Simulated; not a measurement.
# CeFe2P2 (I4/mmm): reference runs, part 2 of 2

**3. Single point, PBE, collinear spin, ferromagnetic start (atoms moved at random, drawn with an rms of 0.05 Å)**

File input.yaml:

```yaml
crystal:
  lattice:
    - [-1.8914222927, 1.8914222927, 5.1614511211]
    - [1.8914222927, -1.8914222927, 5.1614511211]
    - [1.8914222927, 1.8914222927, -5.1614511211]
  atoms:
    - { symbol: Ce, position: [-0.000972, -0.004825, 0.003544], spin: 1.0 }
    - { symbol: Fe, position: [0.256143, 0.750327, 0.502642], spin: 3.0 }
    - { symbol: Fe, position: [0.745253, 0.237302, 0.49134], spin: 3.0 }
    - { symbol: P, position: [0.340205, 0.34944, -0.012094] }
    - { symbol: P, position: [0.646154, 0.653413, 0.010285] }
hamiltonian:
  xc: pbe
  pseudopotentials: { kind: paw }
magnetization:
  spin_polarized: true
kpoints:
  mp_grid: { grid: [10, 10, 10] }
scf:
  occupations: { method: fermi_dirac, width: 0.05 }
output:
  forces: true
  stress: true
  eigenvalues: true
```

Potentials or basis: built-in PAW.

Launch:

```sh
> dft run input.yaml --threads 2 --pin off --max-ram 5120MiB --backend cpu --events-out ev --progress --plain --runs-dir out
```

Output:

```text
Warning: RAYON_NUM_THREADS=2 ignored (pool sized by the plan → 2); use --threads N
basis.fft_grid_basis auto: the FFT boxes are laid along the combinations [[1, 0, 1], [0, 1, 1], [0, 0, 1]] of the cell's own vectors, 3.783, 3.783 and 5.813 Å long. The dense box has 27×27×40 points. Along the cell's own vectors, as sized, it would have 40×40×40, 2.19 times as many. basis.fft_grid_basis: typed keeps the cell's own vectors: state it where this run's energies or levels are differenced outside the engine with another run's, or held beside a run that keeps those vectors.
Engine: dft, aarch64-unknown-linux-gnu
Pseudopotentials: kind: paw
Pseudopotential: Ce, paw, valence charge 12, recommended cutoff 420 eV (normal), Ce.paw
Pseudopotential: Fe, paw, valence charge 16, recommended cutoff 420 eV (normal), Fe.paw
Pseudopotential: P, paw, valence charge 5, recommended cutoff 420 eV (normal), P.paw
Functional definition: PBE
  parameter kappa = 0.804
  parameter beta = 0.06672455060314922
  exchange = pbe_x(kappa = kappa, mu = beta*pi^2/3)
  correlation = pbe_c(beta = beta)
Crystal: 5 atoms, lattice volume = 73.860 Å³
Basis set: ecut = 420 eV, 1453 PW (Γ), FFT grids on a1+a3, a2+a3, a3, exchange–correlation on 54×54×80 points (8 copies of the dense FFT grid, shifted against one another)
Bands: 37, of which v1, the nominal top of the filled ones, is band 27 counted from 1 (26 counted from 0)
Symmetry: 1 space group operations
Space group: P1 (ITA 1), of the structure as read, at distance tolerance 4.2e-5 Å
Magnetic group: BNS 1.1 (UNI 1), of the structure as read, at distance tolerance 4.2e-5 Å
k-points: 504 of 1000 (time reversal used)
Non-local potential: Ce, projectors of the file, l = 0: 3, l = 1: 2, l = 2: 2, l = 3: 3
Non-local potential: Fe, projectors of the file, l = 0: 3, l = 1: 2, l = 2: 3, l = 3: 1
Non-local potential: P, projectors of the file, l = 0: 2, l = 1: 2, l = 2: 2
PAW form: soft (Blöchl's): semilocal exchange-correlation on the pseudo side does not see the compensation charge
PAW one-centre angular grid: Ce, 590 points (default); XC on 64 Gauss nodes
PAW one-centre angular grid: Fe, 590 points (default); XC on 64 Gauss nodes
PAW one-centre angular grid: P, 110 points (default); XC on 64 Gauss nodes
Initial density: superposition of atomic densities (chi_scale 0.1, normalization cell, long waves kept (reshape's long-wave potential 0.01 eV rms))
Starting moments: Σ|m| = 7 μB on 3 of 5 sites
Initial wavefunctions: pseudopotential atomic-orbital guess
Functional: x = pbe(κ = 0.804, μ = 0.2195149727645171), c = pbe(β = 0.06672455060314922)
SCF iter   1: F=—  HF=-17056.631465 eV  |F-HF|=—  |Δ(HF+E_count)|=         —  Δρ=2.31e-1 (↑2.31e-1 ↓1.13e-1)  dr2=1.49e1  dr2_m=1.68e1  M=0.538 μB ∫|m|=1.215 μB  β_m=0.30  ethr=3.10e-3  ⟨swp⟩=5.8  Hψ=158694  notcnv=0  defer=2
[... 16 lines left out ...]
SCF iter  15: F=—  HF=-17052.905580 eV  |F-HF|=—  |Δ(HF+E_count)|=   1.19e-7  Δρ=1.25e-5 (↑1.15e-5 ↓1.25e-5)  dr2=3.39e-7  dr2_m=1.33e-8  M=-0.000 μB ∫|m|=0.001 μB  β_m=0.94  ethr=2.62e-9  ⟨swp⟩=2.0  Hψ=55517  notcnv=0
SCF iter  16: F=—  HF=-17052.905580 eV  |F-HF|=—  |Δ(HF+E_count)|=   6.17e-8  Δρ=3.82e-6 (↑3.20e-6 ↓3.82e-6)  dr2=3.13e-8  dr2_m=1.69e-9  M=-0.000 μB ∫|m|=0.000 μB  β_m=0.95  ethr=6.29e-10  ⟨swp⟩=2.0  Hψ=52441  notcnv=0
SCF iter  17: F=—  HF=-17052.905580 eV  |F-HF|=—  |Δ(HF+E_count)|=   3.27e-9  Δρ=5.63e-6 (↑5.63e-6 ↓5.45e-6)  dr2=1.02e-7  dr2_m=1.02e-11  M=0.000 μB ∫|m|=0.000 μB  β_m=0.97  ethr=5.79e-11  ⟨swp⟩=2.0  Hψ=57345  notcnv=0
SCF iter  18: F=-17052.905580 eV  HF=-17052.905580 eV  |F-HF|=9.27e-9  |Δ(HF+E_count)|=   3.89e-9  Δρ=1.75e-6 (↑1.75e-6 ↓1.62e-6)  dr2=9.42e-9  dr2_m=4.26e-12  M=0.000 μB ∫|m|=0.000 μB  ethr=5.79e-11  ⟨swp⟩=2.3  Hψ=108246  notcnv=0
SCF 1 converged in 18 iterations: F = -17052.905580 eV  dr2 = 9.42e-9
WARN: the starting moments were not kept: the SCF closed with an absolute magnetisation of 2.8e-5 μB, where they sum to 7 μB in size (3 sites). That is at most 0.1 of that sum. Measured as dr2_m measures the in/out step, that magnetisation stands 4.9e-10 eV from none, at or under the dr2_threshold of 1.0e-7 eV: it is no larger than a step whose dr2_m would equal this threshold. The system may hold no moment; this SCF shows only that its start led to no more than that. To try another start: raise the starting moments (crystal.atoms[].spin, magnetization.per_species, magnetization.initial_magnetization, or on a non-collinear deck that types none of these the spinor_matrix: blocks that start its atoms; where the total moment is fixed, keep their sum and leave initial_magnetization as it is; typed ones take the place of any that the run laid by itself, positive ones on a crystal's lanthanoids without a Hubbard term where scf.initial_density.shell_occupations: [] is typed) or, if the notice of its spin-set hold's release reads "site moments contracting" or "site moments show no strong build", lengthen the hold (scf.mixing.spin_hold: { on: { confirm: 4 } }). Each may lead to a state that holds a moment. A second SCF, from the converged charge density, with the starting moments and any scf.initial_density.shell_occupations laid on it anew, would have followed, and was not run: the deck does not ask for one (magnetization.retry_lost_moments is false, the default). To let it run, set magnetization.retry_lost_moments: true and run the deck again, where that key's refused combinations let it; where memory then withholds it, that run's warning says so.
SCF converged after 18 iterations
Magnetization: 0.0000 μB (27.0000 up, 27.0000 down)
Absolute magnetization: 0.0000 μB (∫|ρ↑−ρ↓|, with the PAW one-centre terms)
Spin contamination: 0.0000 ħ² per cell (⟨S²⟩ above its minimum at these occupations)
Per-site moments (μB) at R_I (Å): [(1.9077910783605795e-5, 1.248313160378551), (-4.558191928070847e-6, 0.8868152817324686), (3.566904999156025e-7, 0.8675891141379137), (-1.4295367576491155e-7, 0.8859498061011056), (-1.1961883981344992e-7, 0.8675891141379137)]
Free energy (F): -17052.905580 eV
Harris-Foulkes:  -17052.905580 eV  (|F-HF|=9.27e-9)
Internal energy: -17052.873769 eV  (E = F + TS)
E sigma→0 (E₀):  -17052.889675 eV
Entropy (-TS):   -0.031811 eV (-6.362 meV/atom)
Fermi energy:    16.014030 eV
--- Per-component energies (eV) ---
  E_band       = -409.263232
  E_kinetic    = 1242.001648
  E_local      = -6612.275475  (includes V_loc(G=0)·N_el)
  E_nonlocal   = 447.032559
  E_hartree    = 2885.723873
  E_xc         = -592.887396
  E_vxc        = -687.542656  (∫ρ·V_xc dr)
  E_paw        = -9344.324537  (= ΣΔE_a)
  E_vpaw       = -569.926263  (= ΣTr[D̂ρ^β])
  E_aug_tail   = 0.001641  (compensation charges beyond the density's cutoff)
  E_ewald      = -5078.146082
  E_smearing   = -0.031811  (= −TS)
  E_closure    = -0.000000  (closes the sum)
  Σ components = -17052.905580   (vs F -17052.905580, Δ=0.00e0)
--- Forces (eV/Å), atoms counted from 1 ---
  atom   1  Ce     0.00773966    -0.11221352     0.21246501
  atom   2  Fe    -0.14102916    -0.24696419    -0.54905479
  atom   3  Fe     1.00144413    -0.24200966     0.28785248
  atom   4  P      0.02877924     0.54676232     0.85882417
  atom   5  P     -0.89693887     0.05442635    -0.81009265
  max |Σ_I F_I| component: 5.78e-6 eV/Å
--- Stress (GPa, compression-positive) ---
        5.165149       0.058199       1.606418
        0.058199       2.057961       0.760890
        1.606418       0.760890       3.386446
  P = ⅓ Tr σ = 3.5365 GPa (35.365 kbar)
--- Band table (eV; the first three rows and the last of 1008) ---
  k-point 0 ↑: bands = ["-70.8501", "-70.8249", "-37.1028", "-37.0670", "-36.9807", "-36.9446", "-36.8224", "-36.7944", "-18.4615", "-1.4713", "-1.0661", "-1.0606", "2.9225", "5.6467", "9.5205", "11.8189", "11.8828", "12.1633", "12.3040", "12.3449", "12.8109", "14.6167", "14.9356", "14.9818", "15.4307", "15.4456", "15.6233", "16.2216", "16.2339", "16.4790", "16.4838", "16.5511", "16.6677", "16.6722", "16.6750", "18.9831", "19.0225"]
  k-point 1 ↑: bands = ["-70.8489", "-70.8261", "-37.0981", "-37.0609", "-36.9887", "-36.9484", "-36.8213", "-36.7957", "-18.4517", "-1.4451", "-1.1709", "-1.1200", "3.1622", "5.5873", "9.7456", "11.5134", "11.8593", "11.9372", "12.1351", "12.5501", "12.9546", "14.6263", "14.9349", "15.0311", "15.2797", "15.3837", "15.5690", "16.1960", "16.2738", "16.4989", "16.5374", "16.5764", "16.6590", "16.6623", "16.6724", "17.9114", "19.1920"]
  k-point 2 ↑: bands = ["-70.8458", "-70.8292", "-37.0951", "-37.0372", "-37.0150", "-36.9508", "-36.8182", "-36.7989", "-18.4262", "-1.3953", "-1.3704", "-1.2658", "3.7297", "5.4767", "10.0033", "10.9973", "11.1611", "12.0831", "12.2968", "12.7378", "13.1752", "14.5311", "14.7409", "14.9217", "14.9849", "15.2120", "15.7120", "16.2065", "16.3681", "16.5299", "16.5519", "16.6136", "16.6408", "16.6606", "16.7086", "17.0670", "19.5543"]
  k-point 503 ↓: bands = ["-70.8501", "-70.8249", "-37.1028", "-37.0670", "-36.9807", "-36.9446", "-36.8225", "-36.7944", "-18.4592", "-1.6491", "-1.0636", "-1.0583", "3.9902", "4.5665", "10.1982", "11.5408", "11.5899", "12.0073", "12.4724", "12.5099", "12.8252", "13.6514", "15.1219", "15.4842", "15.7164", "15.7297", "16.1941", "16.3751", "16.3924", "16.4023", "16.4990", "16.5849", "16.9482", "16.9807", "17.0511", "17.5364", "18.7993"]
```

Wall time 5.5 min (2 threads of Arm Neoverse V1, shared host); peak memory 1.9 GiB.

What came out:

| Item | Value |
| --- | --- |
| Free energy | -17052.9056 eV |
| Pressure | 3.5 GPa |
| Band gap on the k mesh | none (metal or under the smearing width) |
| Net moment | 0.00 μB per cell |
| Absolute moment | 0.00 μB per cell |

Levels at points of the mesh, in eV from the Fermi level:
Spin up:
| k point | band 24 | band 25 | band 26 | band 27 | band 28 | band 29 | band 30 | band 31 |
| --- | --- | --- | --- | --- | --- | --- | --- | --- |
| (0.00, 0.00, 0.00) | -1.03 | -0.58 | -0.57 | -0.39 | 0.21 | 0.22 | 0.47 | 0.47 |
| (0.00, 0.00, -0.50) | -1.46 | -0.80 | -0.75 | -0.64 | -0.56 | 0.41 | 0.41 | 0.53 |
| (0.00, -0.50, 0.00) | -1.61 | -1.36 | -1.14 | 0.05 | 0.27 | 0.38 | 0.41 | 0.56 |
| (0.00, -0.50, -0.50) | -1.63 | -1.24 | -1.21 | 0.03 | 0.38 | 0.41 | 0.44 | 0.55 |
| (-0.50, 0.00, 0.00) | -1.57 | -1.27 | -1.17 | 0.06 | 0.38 | 0.41 | 0.43 | 0.55 |
| (-0.50, 0.00, -0.50) | -1.62 | -1.35 | -1.18 | 0.05 | 0.32 | 0.38 | 0.39 | 0.56 |
| (-0.50, -0.50, 0.00) | -1.48 | -0.80 | -0.75 | -0.67 | -0.51 | 0.41 | 0.41 | 0.53 |
| (-0.50, -0.50, -0.50) | -0.53 | -0.30 | -0.28 | 0.18 | 0.36 | 0.38 | 0.39 | 0.48 |
Spin down:
| k point | band 25 | band 26 | band 27 | band 28 | band 29 | band 30 |
| --- | --- | --- | --- | --- | --- | --- |
| (0.00, 0.00, 0.00) | -0.58 | -0.57 | -0.39 | 0.21 | 0.22 | 0.47 |
| (0.00, 0.00, -0.50) | -0.80 | -0.75 | -0.64 | -0.56 | 0.41 | 0.41 |
| (0.00, -0.50, 0.00) | -1.36 | -1.14 | 0.05 | 0.27 | 0.38 | 0.41 |
| (0.00, -0.50, -0.50) | -1.24 | -1.21 | 0.03 | 0.38 | 0.41 | 0.44 |
| (-0.50, 0.00, 0.00) | -1.27 | -1.17 | 0.06 | 0.38 | 0.41 | 0.43 |
| (-0.50, 0.00, -0.50) | -1.35 | -1.18 | 0.05 | 0.32 | 0.38 | 0.39 |
| (-0.50, -0.50, 0.00) | -0.80 | -0.75 | -0.67 | -0.51 | 0.41 | 0.41 |
| (-0.50, -0.50, -0.50) | -0.30 | -0.28 | 0.18 | 0.36 | 0.38 | 0.39 |

Caveat: the magnetic or orbital state may not be the lowest; the starting moments collapsed, and a magnetic state may lie lower; spin-orbit coupling is left out, which moves the levels of the heavy elements; without U or exact exchange the f levels are misplaced, which can shift volumes; the starting moments weren't kept. The state reached can hang on the start; a lower one may exist.
